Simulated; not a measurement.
# SiFCl3 (SiCl₃F): inputs that go wrong

2 inputs were typed for SiFCl3 (SiCl₃F). Each is run as it stands; the log then has to tell whether the result can be used.

Program: an electronic-structure code, Gaussian basis. Level of theory: the settings change from run to run. These are calculated values, not measurements.

## Step 1: The molecule

The structure was relaxed beforehand with PBE-D4/def2-SVP.

5 atoms, charge 0, spin multiplicity 1.

Atoms are counted from 1 here; the program's logs count them from 0.

Bond lengths: Si1–F2 1.619 Å, Si1–Cl3 2.043 Å, Si1–Cl4 2.043 Å, Si1–Cl5 2.043 Å. Angles: F2–Si1–Cl3 108.4°, F2–Si1–Cl4 108.4°, F2–Si1–Cl5 108.4°, Cl3–Si1–Cl4 110.6°, Cl3–Si1–Cl5 110.5°, Cl4–Si1–Cl5 110.5°.

## Step 2: Try 1

Contents of in.yaml:

```yaml
crystal:
  periodic: [false, false, false]
  atoms:
    - {symbol: Si, position_ang: [0.000410, -0.000544, 0.062813]}
    - {symbol: F, position_ang: [0.008253, -0.016255, 1.681419]}
    - {symbol: Cl, position_ang: [1.936206, 0.010156, -0.590973]}
    - {symbol: Cl, position_ang: [-0.976434, 1.682357, -0.560406]}
    - {symbol: Cl, position_ang: [-0.968435, -1.675704, -0.592843]}
basis:
  gaussian: {orbitals: 6-31G, final_grid: {core_spheres: 1, valence_spheres: 1, degree: 3}}
total_charge: 1
magnetization: {spin_polarized: true, initial_magnetization: 1}
hamiltonian: {xc: {name: r2SCAN}}
scf: {lower_state_search: light}
output: {forces: true}
```

Run with:

```bash
dft run in.yaml --threads 4 --pin off --events-out ev --progress --plain --max-ram 3916MiB
```

Log:

```text
Functional definition: r2SCAN
  name "r2SCAN"
  cite "Furness, Kaplan, Ning, Perdew & Sun, J. Phys. Chem. Lett. 11, 8208 (2020) doi:10.1021/acs.jpclett.0c02405"
  cite "Furness, Kaplan, Ning, Perdew & Sun, J. Phys. Chem. Lett. 11, 9248 (2020) doi:10.1021/acs.jpclett.0c03077"
  parent r2scan
  parameter k0 = 0.174
  parameter k1 = 0.065
  parameter a1 = 4.9479
  exchange = r2scan_x(k0 = k0, k1 = k1, a1 = a1)
  correlation = r2scan_c
635 factors; integrals over basis functions are off by at most 1.0e-4 eV
mean field evaluation 1: about -48140.4675 eV, gradient 3.8e1 eV
mean field evaluation 2: about -48079.4544 eV, gradient 1.3e2 eV
mean field evaluation 4: about -48144.7484 eV, gradient 9.9e0 eV
mean field evaluation 8: about -48145.5609 eV, gradient 3.1e-1 eV
mean field evaluation 16: about -48132.2224 eV, gradient 2.1e1 eV
mean field evaluation 32: about -48134.0168 eV, gradient 8.0e0 eV
mean field evaluation 64: about -48134.5330 eV, gradient 3.7e-1 eV
mean field -48134.64039861 eV, -1768.9154078179 hartree, gradient 2.6e-5 eV, S^2 0.753182; 8 other end points of the search recorded, 0 dependent functions left out
the calculation of the forces begins
reference -48134.64039990 eV, -1768.9154078652 hartree; 37, 36 occupied and 24, 25 virtual orbitals, 635 factors
Total energy: -48134.64039990 eV, -1768.9154078652 hartree
Atom 0 at     0.000410    -0.000544     0.062813 Å, force    -2.871632    -0.437754    32.385921 eV/Å
Atom 1 at     0.008253    -0.016255     1.681419 Å, force     0.929647     0.555020   -46.452268 eV/Å
Atom 2 at     1.936206     0.010156    -0.590973 Å, force    -6.000307    -0.225733     4.948493 eV/Å
Atom 3 at    -0.976434     1.682357    -0.560406 Å, force     3.826386    -0.440628     4.601355 eV/Å
Atom 4 at    -0.968435    -1.675704    -0.592843 Å, force     4.115906     0.549095     4.516498 eV/Å
Dipole moment:    -0.038548     0.060807    -0.110353 e Å
```

Wall time 2.2 s (4 threads of Arm Neoverse V2, shared host).

**Diagnosis.** The run converged, but a converged run isn't a right one. The integration grid is far too coarse. It also asks for charge 1 and multiplicity 2, another species or state than the molecule above. Its energy carries the error of the grid. To mend it, drop final_grid and take the default grid, and set charge and spin to those of the species named.

## Step 3: Try 2

Contents of in.yaml:

```yaml
crystal:
  periodic: [false, false, false]
  atoms:
    - {symbol: Si, position_ang: [0.000410, -0.000544, 0.062813]}
    - {symbol: F, position_ang: [0.008253, -0.016255, 1.681419]}
    - {symbol: Cl, position_ang: [1.936206, 0.010156, -0.590973]}
    - {symbol: Cl, position_ang: [-0.976434, 1.682357, -0.560406]}
    - {symbol: Cl, position_ang: [-0.968435, -1.675704, -0.592843]}
basis:
  gaussian: {orbitals: def2-TZVPP}
magnetization: {spin_polarized: true, initial_magnetization: 1}
hamiltonian: {xc: {name: BHLYP}, dispersion: d3bj}
```

Same command.

Log:

```text
Error: a molecule whose nuclei and cores have a total charge of 74 cannot have a net charge of 0 together with 1 unpaired electrons
```

It took 0.05 s on 4 threads of Arm Neoverse V2, shared host.

Diagnosis: The program refused the input. The number of unpaired electrons doesn't fit the electron count. Cure: make charge and initial_magnetization agree: an even electron count takes an even number of unpaired electrons.

## Step 4: Summary

```tsv
try	level	ended	cause	time
1	r2SCAN/6-31G	converged	the integration grid is far too coarse	2.2 s
2	BHLYP/def2-TZVPP	refused	the number of unpaired electrons doesn't fit the electron count	0.05 s
```

1 converged, 1 refused. A refusal costs next to no computing time. The dangerous case is the input that converges on a wrong geometry, charge, spin, basis or grid: often only a look at the input shows it.
